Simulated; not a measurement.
# CH₆AlNSi: a spread of methods and bases

Aim: run CH₆AlNSi under a spread of inputs, and see what each costs and gives.

Method: the settings change from run to run; program: unnamed code, Gaussian basis.

## 1. The molecule

The geometry comes from an earlier relaxation with PBE0-D4 in a triple-zeta def2 set; it is a stationary point, not always the lowest conformer.

SMILES `C[N]1[AlH][SiH2]1`, 10 atoms, charge 0, spin multiplicity 1.

Atoms are counted from 1 here; the program's logs count them from 0.

Bond lengths: C1–N2 1.441 Å, C1–H5 1.093 Å, C1–H6 1.096 Å, C1–H7 1.096 Å, N2–Al3 1.774 Å, N2–Si4 1.768 Å, Al3–Si4 2.294 Å, Al3–H8 1.580 Å, Si4–H9 1.495 Å, Si4–H10 1.495 Å. Angles: N2–C1–H5 111.2°, N2–C1–H6 111.4°, N2–C1–H7 111.5°, H5–C1–H6 107.7°, H5–C1–H7 107.7°, H6–C1–H7 107.3°, C1–N2–Al3 149.4°, C1–N2–Si4 129.9°, Al3–N2–Si4 80.7°, N2–Al3–Si4 49.5°, N2–Al3–H8 136.0°, Si4–Al3–H8 174.5°, N2–Si4–Al3 49.8°, N2–Si4–H9 115.0°, N2–Si4–H10 115.0°, Al3–Si4–H9 126.9°, Al3–Si4–H10 126.9°, H9–Si4–H10 106.0°.

## 2. B97M-V/aug-cc-pVTZ

The input, in.yaml:

```yaml
crystal:
  periodic: [false, false, false]
  atoms:
    - {symbol: C, position_ang: [-0.156100, 1.408817, -0.203444]}
    - {symbol: N, position_ang: [0.121695, -0.004957, -0.227922]}
    - {symbol: Al, position_ang: [0.804041, -1.412999, -1.064673]}
    - {symbol: Si, position_ang: [-0.240931, -1.252949, 0.970921]}
    - {symbol: H, position_ang: [0.197170, 1.896472, -1.116124]}
    - {symbol: H, position_ang: [0.333574, 1.898996, 0.646380]}
    - {symbol: H, position_ang: [-1.231398, 1.604712, -0.116507]}
    - {symbol: H, position_ang: [1.538689, -1.672656, -2.439255]}
    - {symbol: H, position_ang: [-1.695779, -1.456220, 1.251213]}
    - {symbol: H, position_ang: [0.412140, -1.060315, 2.302412]}
basis:
  gaussian: {orbitals: aug-cc-pVTZ}
hamiltonian: {xc: {name: B97M-V}}
output: {forces: true}
```

Run with:

```console
$ dft run in.yaml --threads 2 --pin off --events-out ev --progress --plain --max-ram 4352MiB
```

Standard output (excerpt; [...] marks lines left out):

```text
Functional definition: B97M-V
  name "B97M-V"
  cite "Mardirossian & Head-Gordon, J. Chem. Phys. 142, 074111 (2015) doi:10.1063/1.4907719"
  cite "Becke, J. Chem. Phys. 107, 8554 (1997) doi:10.1063/1.475007"
  cite "Vydrov & Van Voorhis, J. Chem. Phys. 133, 244103 (2010) doi:10.1063/1.3521275"
  # Of w^i u^j: cxij and so on, Table III.
[...]
  gx(w, u) = cx00 + cx01*u + cx02*u^2 + (cx10 + cx11*u)*w
  gss(w, u) = css00 + css02*u^2 + css10*w + (css32*w^3 + css42*w^4)*u^2
  gos(w, u) = cos00 + cos01*u + cos03*u^3 + cos10*w + cos32*w^3*u^2
[...]
      + integral(e_c_pw_mod_opposite_spin*gos(b97_w_opposite, b97_u_opposite)) + vv10(b, c)
1472 factors; their error is unknown
[...]
mean field -17096.85144083 eV, -628.2977017885 hartree, gradient 4.3e-5 eV, S^2 0.000000; 0 other end points of the search recorded, 0 dependent functions left out
[...]
reference -17096.85155769 eV, -628.2977060831 hartree; 23, 23 occupied and 307, 307 virtual orbitals, 1472 factors
Total energy: -17096.85155769 eV, -628.2977060831 hartree
Atom 0 at    -0.156100     1.408817    -0.203444 Å, force    -0.046035     0.227255     0.007227 eV/Å
Atom 1 at     0.121695    -0.004957    -0.227922 Å, force     0.032591    -0.006390    -0.062313 eV/Å
Atom 2 at     0.804041    -1.412999    -1.064673 Å, force     0.030428    -0.021569    -0.052305 eV/Å
Atom 3 at    -0.240931    -1.252949     0.970921 Å, force     0.031584    -0.051311    -0.044850 eV/Å
Atom 4 at     0.197170     1.896472    -1.116124 Å, force    -0.072643    -0.084890     0.182835 eV/Å
Atom 5 at     0.333574     1.898996     0.646380 Å, force    -0.102054    -0.079192    -0.160589 eV/Å
Atom 6 at    -1.231398     1.604712    -0.116507 Å, force     0.204271    -0.021812    -0.012096 eV/Å
Atom 7 at     1.538689    -1.672656    -2.439255 Å, force    -0.028262     0.018495     0.048612 eV/Å
Atom 8 at    -1.695779    -1.456220     1.251213 Å, force    -0.042041     0.006395     0.038395 eV/Å
Atom 9 at     0.412140    -1.060315     2.302412 Å, force    -0.007840     0.013020     0.055085 eV/Å
Dipole moment:     0.091836     0.092064    -0.218695 e Å
```

Wall time 31 s (2 threads of Arm Neoverse V1, shared host); peak memory 0.63 GiB.

Largest force 0.232 eV/Å, dipole 1.22 D.

## 3. B3LYP5/def2-SVPD

Edit in.yaml of step 2 so:

```diff
@@ -14,4 +14,4 @@
 basis:
-  gaussian: {orbitals: aug-cc-pVTZ}
-hamiltonian: {xc: {name: B97M-V}}
+  gaussian: {orbitals: def2-SVPD}
+hamiltonian: {xc: {name: B3LYP5}}
 output: {forces: true}
```

Launched as before.

Standard output (excerpt; [...] marks lines left out):

```text
Functional definition: B3LYP5
  name "B3LYP5"
  cite "Stephens, Devlin, Chabalowski & Frisch, J. Phys. Chem. 98, 11623 (1994) doi:10.1021/j100096a001"
  cite "Becke, Phys. Rev. A 38, 3098 (1988) doi:10.1103/PhysRevA.38.3098"
  cite "Lee, Yang & Parr, Phys. Rev. B 37, 785 (1988) doi:10.1103/PhysRevB.37.785"
  cite "Vosko, Wilk & Nusair, Can. J. Phys. 58, 1200 (1980) doi:10.1139/p80-159"
[...]
1203 factors; their error is unknown
[...]
mean field -17089.14318704 eV, -628.0144286864 hartree, gradient 3.5e-5 eV, S^2 0.000000; 0 other end points of the search recorded, 0 dependent functions left out
[...]
reference -17089.14347054 eV, -628.0144391050 hartree; 23, 23 occupied and 113, 113 virtual orbitals, 1203 factors
Total energy: -17089.14347054 eV, -628.0144391050 hartree
Atom 0 at    -0.156100     1.408817    -0.203444 Å, force     0.012469     0.057026    -0.045680 eV/Å
Atom 1 at     0.121695    -0.004957    -0.227922 Å, force     0.000121     0.426107    -0.161199 eV/Å
Atom 2 at     0.804041    -1.412999    -1.064673 Å, force     0.279462    -0.345749    -0.429213 eV/Å
Atom 3 at    -0.240931    -1.252949     0.970921 Å, force    -0.158971    -0.466665     0.494021 eV/Å
Atom 4 at     0.197170     1.896472    -1.116124 Å, force     0.080776     0.131361    -0.215326 eV/Å
Atom 5 at     0.333574     1.898996     0.646380 Å, force     0.107724     0.132543     0.202882 eV/Å
Atom 6 at    -1.231398     1.604712    -0.116507 Å, force    -0.256352     0.063836     0.024481 eV/Å
Atom 7 at     1.538689    -1.672656    -2.439255 Å, force    -0.015934    -0.005215     0.032834 eV/Å
Atom 8 at    -1.695779    -1.456220     1.251213 Å, force    -0.093106    -0.009667     0.014659 eV/Å
Atom 9 at     0.412140    -1.060315     2.302412 Å, force     0.043811     0.016423     0.082540 eV/Å
Dipole moment:     0.086548     0.087722    -0.206437 e Å
```

Wall time 3.9 s (2 threads of Arm Neoverse V1, shared host); peak memory 0.31 GiB.

Largest force 0.698 eV/Å, dipole 1.15 D.

## 4. B97/cc-pVDZ

This run has unrestricted orbitals, finite nuclei, relativity set to scalar, high accuracy.

Edit in.yaml of step 3 so:

```diff
@@ -14,4 +14,6 @@
 basis:
-  gaussian: {orbitals: def2-SVPD}
-hamiltonian: {xc: {name: B3LYP5}}
+  gaussian: {orbitals: cc-pVDZ, nuclear_model: gaussian}
+magnetization: {spin_polarized: true, initial_magnetization: 0}
+hamiltonian: {xc: {name: B97}, pseudopotentials: {relativity: scalar}}
+accuracy: high
 output: {forces: true}
```

Same command.

Standard output (excerpt; [...] marks lines left out):

```text
Functional definition: B97
  name "B97"
  cite "Becke, J. Chem. Phys. 107, 8554 (1997) doi:10.1063/1.475007"
[...]
      + integral(e_c_pw_opposite_spin*poly(b97_u_opposite, cos0, cos1, cos2))
2252 factors; integrals over basis functions are off by at most 4.0e-9 eV
[...]
mean field -17122.50291501 eV, -629.2403760775 hartree, gradient 6.9e-8 eV, S^2 0.000000; 0 other end points of the search recorded, 0 dependent functions left out
[...]
reference -17122.50291751 eV, -629.2403761693 hartree; 23, 23 occupied and 71, 71 virtual orbitals, 2252 factors
Total energy: -17122.50291751 eV, -629.2403761693 hartree
Relativity: scalar
Atom 0 at    -0.156100     1.408817    -0.203444 Å, force    -0.007426     0.092393    -0.019771 eV/Å
Atom 1 at     0.121695    -0.004957    -0.227922 Å, force    -0.016754     0.720530    -0.238366 eV/Å
Atom 2 at     0.804041    -1.412999    -1.064673 Å, force     0.400780    -0.601619    -0.576180 eV/Å
Atom 3 at    -0.240931    -1.252949     0.970921 Å, force    -0.223276    -0.625156     0.683213 eV/Å
Atom 4 at     0.197170     1.896472    -1.116124 Å, force     0.116704     0.170865    -0.304056 eV/Å
Atom 5 at     0.333574     1.898996     0.646380 Å, force     0.154319     0.177119     0.284680 eV/Å
Atom 6 at    -1.231398     1.604712    -0.116507 Å, force    -0.358704     0.080460     0.033607 eV/Å
Atom 7 at     1.538689    -1.672656    -2.439255 Å, force     0.047432    -0.017774    -0.089451 eV/Å
Atom 8 at    -1.695779    -1.456220     1.251213 Å, force    -0.220466    -0.029347     0.031608 eV/Å
Atom 9 at     0.412140    -1.060315     2.302412 Å, force     0.107391     0.032531     0.194716 eV/Å
Dipole moment:     0.077583     0.122342    -0.201591 e Å
```

It took 38 s on 2 threads of Arm Neoverse V1, shared host; peak memory 1 GiB.

Largest force 0.953 eV/Å, dipole 1.19 D, ⟨S²⟩ 0.000.

## 5. rPW86-PBE/6-31G

This run has coordinates scaled by 1.05, density fitting with def2-universal-jkfit, D4 dispersion, the search for lower states set to full.

The input, in.yaml:

```yaml
crystal:
  periodic: [false, false, false]
  atoms:
    - {symbol: C, position_ang: [-0.163906, 1.479258, -0.213616]}
    - {symbol: N, position_ang: [0.127780, -0.005205, -0.239318]}
    - {symbol: Al, position_ang: [0.844243, -1.483649, -1.117906]}
    - {symbol: Si, position_ang: [-0.252978, -1.315596, 1.019467]}
    - {symbol: H, position_ang: [0.207028, 1.991296, -1.171931]}
    - {symbol: H, position_ang: [0.350253, 1.993946, 0.678699]}
    - {symbol: H, position_ang: [-1.292968, 1.684947, -0.122332]}
    - {symbol: H, position_ang: [1.615623, -1.756289, -2.561218]}
    - {symbol: H, position_ang: [-1.780567, -1.529031, 1.313774]}
    - {symbol: H, position_ang: [0.432747, -1.113331, 2.417532]}
basis:
  gaussian: {orbitals: 6-31G, fitting: {mean_field: def2-universal-jkfit}}
hamiltonian: {xc: {name: rPW86-PBE}, dispersion: d4}
scf: {lower_state_search: full}
output: {forces: true}
```

The command is unchanged.

Standard output (excerpt; [...] marks lines left out):

```text
Functional definition: rPW86-PBE
  name "rPW86-PBE"
  cite "Murray, Lee & Langreth, J. Chem. Theory Comput. 5, 2754 (2009) doi:10.1021/ct900365q"
  cite "Perdew, Burke & Ernzerhof, Phys. Rev. Lett. 77, 3865 (1996) doi:10.1103/PhysRevLett.77.3865"
  parent pbe
[...]
516 factors; integrals over basis functions are off by at most 9.4e-2 eV
[...]
mean field -17117.15653401 eV, -629.0439001996 hartree, gradient 2.0e-5 eV, S^2 0.000000; 0 other end points of the search recorded, 0 dependent functions left out
[...]
reference -17117.15665141 eV, -629.0439045140 hartree; 23, 23 occupied and 33, 33 virtual orbitals, 516 factors
Total energy: -17117.39184252 eV, -629.0525476277 hartree
Atom 0 at    -0.163906     1.479258    -0.213616 Å, force    -0.037269     0.261492    -0.021655 eV/Å
Atom 1 at     0.127780    -0.005205    -0.239318 Å, force     0.036199     0.972618    -0.439669 eV/Å
Atom 2 at     0.844243    -1.483649    -1.117906 Å, force    -0.060450     0.535201    -0.079898 eV/Å
Atom 3 at    -0.252978    -1.315596     1.019467 Å, force    -0.290398    -0.167262     0.644866 eV/Å
Atom 4 at     0.207028     1.991296    -1.171931 Å, force    -0.396636    -0.700111     1.084094 eV/Å
Atom 5 at     0.350253     1.993946     0.678699 Å, force    -0.541129    -0.661543    -0.985423 eV/Å
Atom 6 at    -1.292968     1.684947    -0.122332 Å, force     1.259062    -0.323656    -0.108942 eV/Å
Atom 7 at     1.615623    -1.756289    -2.561218 Å, force    -0.282493     0.082990     0.533951 eV/Å
Atom 8 at    -1.780567    -1.529031     1.313774 Å, force     0.574003     0.078438    -0.105353 eV/Å
Atom 9 at     0.432747    -1.113331     2.417532 Å, force    -0.260889    -0.078166    -0.521971 eV/Å
Dipole moment:     0.055738     0.110041    -0.153041 e Å
```

Wall time 3.3 s (2 threads of Arm Neoverse V1, shared host).

Largest force 1.350 eV/Å, dipole 0.94 D.

## 6. r2SCAN/ANO-RCC-VTZP

Set apart from the defaults: multiplicity 3, D3(BJ) dispersion.

The input, in.yaml:

```yaml
crystal:
  periodic: [false, false, false]
  atoms:
    - {symbol: C, position_ang: [-0.156100, 1.408817, -0.203444]}
    - {symbol: N, position_ang: [0.121695, -0.004957, -0.227922]}
    - {symbol: Al, position_ang: [0.804041, -1.412999, -1.064673]}
    - {symbol: Si, position_ang: [-0.240931, -1.252949, 0.970921]}
    - {symbol: H, position_ang: [0.197170, 1.896472, -1.116124]}
    - {symbol: H, position_ang: [0.333574, 1.898996, 0.646380]}
    - {symbol: H, position_ang: [-1.231398, 1.604712, -0.116507]}
    - {symbol: H, position_ang: [1.538689, -1.672656, -2.439255]}
    - {symbol: H, position_ang: [-1.695779, -1.456220, 1.251213]}
    - {symbol: H, position_ang: [0.412140, -1.060315, 2.302412]}
basis:
  gaussian: {orbitals: ANO-RCC-VTZP}
magnetization: {spin_polarized: true, initial_magnetization: 2}
hamiltonian: {xc: {name: r2SCAN}, dispersion: d3bj}
```

Same command.

Standard output (excerpt; [...] marks lines left out):

```text
Warning: the engine holds no damping parameters fitted to this dispersion correction and functional, so the run takes those fitted to r2scan beside the three-body term, which d3bj leaves out (hamiltonian.dispersion, under Limitations)
Functional definition: r2SCAN
  name "r2SCAN"
  cite "Furness, Kaplan, Ning, Perdew & Sun, J. Phys. Chem. Lett. 11, 8208 (2020) doi:10.1021/acs.jpclett.0c02405"
  cite "Furness, Kaplan, Ning, Perdew & Sun, J. Phys. Chem. Lett. 11, 9248 (2020) doi:10.1021/acs.jpclett.0c03077"
  parent r2scan
[...]
1498 factors; their error is unknown
[...]
mean field -17124.13888563 eV, -629.3004968885 hartree, gradient 3.2e-6 eV, S^2 2.013803; 10 other end points of the search recorded, 0 dependent functions left out
reference -17124.13892775 eV, -629.3004984365 hartree; 24, 22 occupied and 188, 190 virtual orbitals, 1498 factors
Total energy: -17124.19728494 eV, -629.3026430239 hartree
Relativity: scalar
```

It took 3.3 min on 2 threads of Arm Neoverse V1, shared host; peak memory 0.98 GiB.

⟨S²⟩ 2.014.

(Part 1 of 2 ends here.)
